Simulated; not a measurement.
# C₄H₃F₅: single points with varied inputs, part 2 of 2

Gaussian basis; the settings change from run to run.

## (7) wB97X/6-31++G**

File in.yaml:

```yaml
crystal:
  periodic: [false, false, false]
  atoms:
    - {symbol: F, position_ang: [-0.482444, -1.982131, -1.016065]}
    - {symbol: C, position_ang: [-0.298343, -0.652470, -0.796410]}
    - {symbol: C, position_ang: [-0.992671, -0.040959, 0.420904]}
    - {symbol: F, position_ang: [-2.157110, 0.616969, 0.212691]}
    - {symbol: C, position_ang: [0.272344, 0.809620, 0.630358]}
    - {symbol: F, position_ang: [0.187305, 2.001669, 0.022358]}
    - {symbol: F, position_ang: [0.681418, 1.001755, 1.893103]}
    - {symbol: C, position_ang: [1.046634, -0.218654, -0.212695]}
    - {symbol: F, position_ang: [1.978132, 0.256630, -1.072089]}
    - {symbol: H, position_ang: [-0.530701, -0.086002, -1.703129]}
    - {symbol: H, position_ang: [-1.109134, -0.767938, 1.229908]}
    - {symbol: H, position_ang: [1.481670, -0.993690, 0.424966]}
basis:
  gaussian: {orbitals: "6-31++G**"}
hamiltonian: {xc: {name: wB97X}}
```

Command:

```sh
dft run in.yaml --threads 2 --pin off --events-out ev --progress --plain --max-ram 32768MiB --backend cpu
```

Output, shortened:

```text
Functional definition: wB97X
  name "wB97X"
  cite "Chai & Head-Gordon, J. Chem. Phys. 128, 084106 (2008) doi:10.1063/1.2834918"
  cite "Becke, J. Chem. Phys. 107, 8554 (1997) doi:10.1063/1.475007"
[...]
  # The coefficients of nought are those of the uniform gas.
[...]
      + exact_x_lr(omega)
[...]
      + integral(e_c_pw_opposite_spin*poly(b97_u_opposite, 1, cos1, cos2, cos3, cos4))
1712 factors; their error is unknown
420 factors; integrals over basis functions are off by at most 9.9e-6 eV
[...]
mean field -17777.07138860 eV, -653.2953237993 hartree, gradient 2.7e-5 eV, S^2 0.000000; 0 other end points of the search recorded, 0 dependent functions left out
reference -17777.07132859 eV, -653.2953215938 hartree; 36, 36 occupied and 153, 153 virtual orbitals, 1712 factors
Total energy: -17777.07132859 eV, -653.2953215938 hartree
```

Run time: 13 s. Hardware: 2 threads of AMD EPYC 7R13, shared host; peak memory 0.68 GiB.

## (8) B3LYP/def2-SVPD

Set apart from the defaults: coordinates scaled by 1.05, a grid of angular degree 23, D3(BJ) with three-body dispersion.

File in.yaml:

```yaml
crystal:
  periodic: [false, false, false]
  atoms:
    - {symbol: F, position_ang: [-0.506566, -2.081237, -1.066868]}
    - {symbol: C, position_ang: [-0.313260, -0.685093, -0.836231]}
    - {symbol: C, position_ang: [-1.042304, -0.043007, 0.441950]}
    - {symbol: F, position_ang: [-2.264966, 0.647818, 0.223326]}
    - {symbol: C, position_ang: [0.285961, 0.850101, 0.661876]}
    - {symbol: F, position_ang: [0.196670, 2.101753, 0.023476]}
    - {symbol: F, position_ang: [0.715488, 1.051843, 1.987758]}
    - {symbol: C, position_ang: [1.098965, -0.229587, -0.223330]}
    - {symbol: F, position_ang: [2.077039, 0.269461, -1.125693]}
    - {symbol: H, position_ang: [-0.557236, -0.090302, -1.788286]}
    - {symbol: H, position_ang: [-1.164591, -0.806334, 1.291403]}
    - {symbol: H, position_ang: [1.555753, -1.043374, 0.446215]}
basis:
  gaussian: {orbitals: def2-SVPD, final_grid: {core_spheres: 8, valence_spheres: 7, degree: 23}}
hamiltonian: {xc: {name: B3LYP}, dispersion: d3bjatm}
output: {forces: true}
```

The command is unchanged.

Output, shortened:

```text
Functional definition: B3LYP
  name "B3LYP"
  cite "Stephens, Devlin, Chabalowski & Frisch, J. Phys. Chem. 98, 11623 (1994) doi:10.1021/j100096a001"
  cite "Becke, Phys. Rev. A 38, 3098 (1988) doi:10.1103/PhysRevA.38.3098"
  cite "Lee, Yang & Parr, Phys. Rev. B 37, 785 (1988) doi:10.1103/PhysRevB.37.785"
  cite "Vosko, Wilk & Nusair, Can. J. Phys. 58, 1200 (1980) doi:10.1139/p80-159"
[...]
1793 factors; their error is unknown
[...]
mean field -17766.89573625 eV, -652.9213754726 hartree, gradient 1.0e-5 eV, S^2 0.000000; 0 other end points of the search recorded, 0 dependent functions left out
[...]
reference -17766.89601892 eV, -652.9213858605 hartree; 36, 36 occupied and 183, 183 virtual orbitals, 1793 factors
Total energy: -17767.30110929 eV, -652.9362726573 hartree
Atom 0 at    -0.506566    -2.081237    -1.066868 Å, force     0.325750     2.074088     0.466820 eV/Å
[...]
Atom 2 at    -1.042304    -0.043007     0.441950 Å, force     0.255390     0.028604    -0.104296 eV/Å
Atom 3 at    -2.264966     0.647818     0.223326 Å, force     1.949607    -1.044404     0.273998 eV/Å
Atom 4 at     0.285961     0.850101     0.661876 Å, force    -0.046685     0.352466    -0.249059 eV/Å
Atom 5 at     0.196670     2.101753     0.023476 Å, force     0.169609    -2.046982     1.119902 eV/Å
Atom 6 at     0.715488     1.051843     1.987758 Å, force    -0.719118    -0.342209    -2.218535 eV/Å
Atom 7 at     1.098965    -0.229587    -0.223330 Å, force    -0.261353     0.073582     0.056358 eV/Å
Atom 8 at     2.077039     0.269461    -1.125693 Å, force    -1.592586    -0.735716     1.374494 eV/Å
Atom 9 at    -0.557236    -0.090302    -1.788286 Å, force     0.292692    -0.903272     1.195340 eV/Å
Atom 10 at    -1.164591    -0.806334     1.291403 Å, force     0.037853     1.059932    -1.083403 eV/Å
Atom 11 at     1.555753    -1.043374     0.446215 Å, force    -0.473112     1.104461    -0.924673 eV/Å
Dipole moment:     0.011777    -0.346809     0.135190 e Å
```

Run time: 8.1 s. Hardware: 2 threads of AMD EPYC 7R13, shared host; peak memory 0.75 GiB.

Largest force 2.357 eV/Å, dipole 1.79 D.

## (9) MP2/pcseg-2

Set apart from the defaults: unrestricted orbitals.

File in.yaml:

```yaml
crystal:
  periodic: [false, false, false]
  atoms:
    - {symbol: F, position_ang: [-0.482444, -1.982131, -1.016065]}
    - {symbol: C, position_ang: [-0.298343, -0.652470, -0.796410]}
    - {symbol: C, position_ang: [-0.992671, -0.040959, 0.420904]}
    - {symbol: F, position_ang: [-2.157110, 0.616969, 0.212691]}
    - {symbol: C, position_ang: [0.272344, 0.809620, 0.630358]}
    - {symbol: F, position_ang: [0.187305, 2.001669, 0.022358]}
    - {symbol: F, position_ang: [0.681418, 1.001755, 1.893103]}
    - {symbol: C, position_ang: [1.046634, -0.218654, -0.212695]}
    - {symbol: F, position_ang: [1.978132, 0.256630, -1.072089]}
    - {symbol: H, position_ang: [-0.530701, -0.086002, -1.703129]}
    - {symbol: H, position_ang: [-1.109134, -0.767938, 1.229908]}
    - {symbol: H, position_ang: [1.481670, -0.993690, 0.424966]}
basis:
  gaussian: {orbitals: pcseg-2}
magnetization: {spin_polarized: true, initial_magnetization: 0}
hamiltonian: {xc: {name: HF}}
correlation: {method: mp2}
output: {forces: true}
```

Command:

```sh
dft run in.yaml --threads 2 --pin off --events-out ev --progress --plain --max-ram 32768MiB --backend cuda --devices 0, --max-vram 18GiB
```

Output, shortened:

```text
Functional definition: HF
  name "HF"
  cite "Fock, Z. Phys. 61, 126 (1930) doi:10.1007/BF01340294"
  parent pbe
[...]
1904 factors; integrals over basis functions are off by at most 9.8e-4 eV
[...]
mean field -17704.03794889 eV, -650.6113943938 hartree, gradient 1.4e-6 eV, S^2 0.000000; 0 other end points of the search recorded, 0 dependent functions left out
9 core orbitals not correlated: weight in the atoms' cores, before any rotation towards them, 1.000 or more for the frozen orbitals, at most 0.000 for the correlated occupied ones
reference -17704.03794889 eV, -650.6113943938 hartree; 27, 27 occupied and 276, 276 virtual orbitals, 1904 factors
second order -49.84032019 eV of doubles, -0.00000000 eV of singles
[...]
Total energy: -17753.87826909 eV, -652.4429923780 hartree
Atom 0 at    -0.482444    -1.982131    -1.016065 Å, force    -0.031185    -0.241136    -0.032715 eV/Å
[...]
Atom 2 at    -0.992671    -0.040959     0.420904 Å, force     0.160404    -0.252491     0.217030 eV/Å
Atom 3 at    -2.157110     0.616969     0.212691 Å, force    -0.212380     0.126036    -0.039868 eV/Å
Atom 4 at     0.272344     0.809620     0.630358 Å, force    -0.048879    -0.170703    -0.109399 eV/Å
Atom 5 at     0.187305     2.001669     0.022358 Å, force    -0.025127     0.140102    -0.120226 eV/Å
Atom 6 at     0.681418     1.001755     1.893103 Å, force     0.061730     0.016380     0.194136 eV/Å
Atom 7 at     1.046634    -0.218654    -0.212695 Å, force    -0.047816    -0.234348     0.281724 eV/Å
Atom 8 at     1.978132     0.256630    -1.072089 Å, force     0.169733     0.092744    -0.158589 eV/Å
Atom 9 at    -0.530701    -0.086002    -1.703129 Å, force     0.045240    -0.074804     0.166552 eV/Å
Atom 10 at    -1.109134    -0.767938     1.229908 Å, force     0.051482     0.116689    -0.143030 eV/Å
Atom 11 at     1.481670    -0.993690     0.424966 Å, force    -0.103822     0.130205    -0.094764 eV/Å
Dipole moment:     0.011420    -0.299906     0.120885 e Å
```

It took 8 s on 1 × H100 (card shared with other runs) with 2 threads of AMD EPYC 7R13, shared host; peak host memory 1.4 GiB.

Largest force 0.387 eV/Å, dipole 1.55 D, ⟨S²⟩ 0.000.

## (10) B3LYP5/pcseg-2

Set apart from the defaults: charge -1, multiplicity 2, atoms shaken by 0.08 Å.

File in.yaml:

```yaml
crystal:
  periodic: [false, false, false]
  atoms:
    - {symbol: F, position_ang: [-0.427235, -2.080873, -1.026322]}
    - {symbol: C, position_ang: [-0.185080, -0.773647, -0.847518]}
    - {symbol: C, position_ang: [-1.028438, -0.027397, 0.466045]}
    - {symbol: F, position_ang: [-2.179924, 0.733210, 0.331954]}
    - {symbol: C, position_ang: [0.249715, 0.948930, 0.580962]}
    - {symbol: F, position_ang: [0.233037, 2.003602, 0.036827]}
    - {symbol: F, position_ang: [0.699061, 1.080367, 1.878843]}
    - {symbol: C, position_ang: [1.225171, -0.245494, -0.103750]}
    - {symbol: F, position_ang: [1.917753, 0.202990, -1.162423]}
    - {symbol: H, position_ang: [-0.579743, -0.027557, -1.539864]}
    - {symbol: H, position_ang: [-1.112208, -0.691440, 1.355777]}
    - {symbol: H, position_ang: [1.414615, -0.951867, 0.394526]}
basis:
  gaussian: {orbitals: pcseg-2}
total_charge: -1
magnetization: {spin_polarized: true, initial_magnetization: 1}
hamiltonian: {xc: {name: B3LYP5}}
```

Same command.

Output, shortened:

```text
Functional definition: B3LYP5
  name "B3LYP5"
  cite "Stephens, Devlin, Chabalowski & Frisch, J. Phys. Chem. 98, 11623 (1994) doi:10.1021/j100096a001"
  cite "Becke, Phys. Rev. A 38, 3098 (1988) doi:10.1103/PhysRevA.38.3098"
  cite "Lee, Yang & Parr, Phys. Rev. B 37, 785 (1988) doi:10.1103/PhysRevB.37.785"
  cite "Vosko, Wilk & Nusair, Can. J. Phys. 58, 1200 (1980) doi:10.1139/p80-159"
[...]
1571 factors; their error is unknown
[...]
mean field -17774.49030306 eV, -653.2004706552 hartree, gradient 5.8e-6 eV, S^2 0.750394; 7 other end points of the search recorded, 0 dependent functions left out
reference -17774.49057890 eV, -653.2004807922 hartree; 37, 36 occupied and 275, 276 virtual orbitals, 1571 factors
Total energy: -17774.49057890 eV, -653.2004807922 hartree
```

It took 11 s on 1 × H100 (card shared with other runs) with 2 threads of AMD EPYC 7R13, shared host; peak host memory 0.92 GiB.

⟨S²⟩ 0.750.

## (11) All runs side by side

| level | charge | multiplicity | geometry | functions | energy (eV) | time |
| --- | --- | --- | --- | --- | --- | --- |
| HF/6-31G* | 0 | 1 | relaxed | 141 | -17697.137 | 1.2 s |
| PBE0/x2c-TZVPPall | -1 | 2 | relaxed, point charge | 321 | -17784.178 | 18 s |
| B97M-V/cc-pVTZ | -1 | 2 | relaxed | 312 | -17779.888 | 9.5 s |
| wB97/x2c-TZVPPall | 1 | 2 | shaken | 321 | -17783.837 | 28 s |
| B2PLYP/def2-TZVP | 0 | 1 | relaxed | 297 | -17776.661 | 14 s |
| wB97X/6-31++G** | 0 | 1 | relaxed | 189 | -17777.071 | 13 s |
| B3LYP/def2-SVPD | 0 | 1 | scaled | 219 | -17767.301 | 8.1 s |
| MP2/pcseg-2 | 0 | 1 | relaxed | 312 | -17753.878 | 8 s |
| B3LYP5/pcseg-2 | -1 | 2 | shaken | 312 | -17774.491 | 11 s |

## (12) Results

This closing draws on all 2 parts.

| quantity | value |
| --- | --- |
| runs | 9 |
| quickest | HF/6-31G*, 1.2 s |
| slowest | wB97/x2c-TZVPPall, 28 s |
| spread of total energies, same state and geometry | 79.9 eV |
| dipole, same state and geometry | 1.50 to 1.55 D |

In words: Run time spans a factor of 23, from HF/6-31G* to wB97/x2c-TZVPPall. The jobs differ in tasks and options as well as level. The totals spread over 80 eV; they can't be compared across methods or bases. At the PBE0-D4/def2-TZVP geometry and in the same state, runs without warnings or point charges leave forces up to 0.39 eV/Å (MP2/pcseg-2), against 2.4 eV/Å where the atoms were moved.
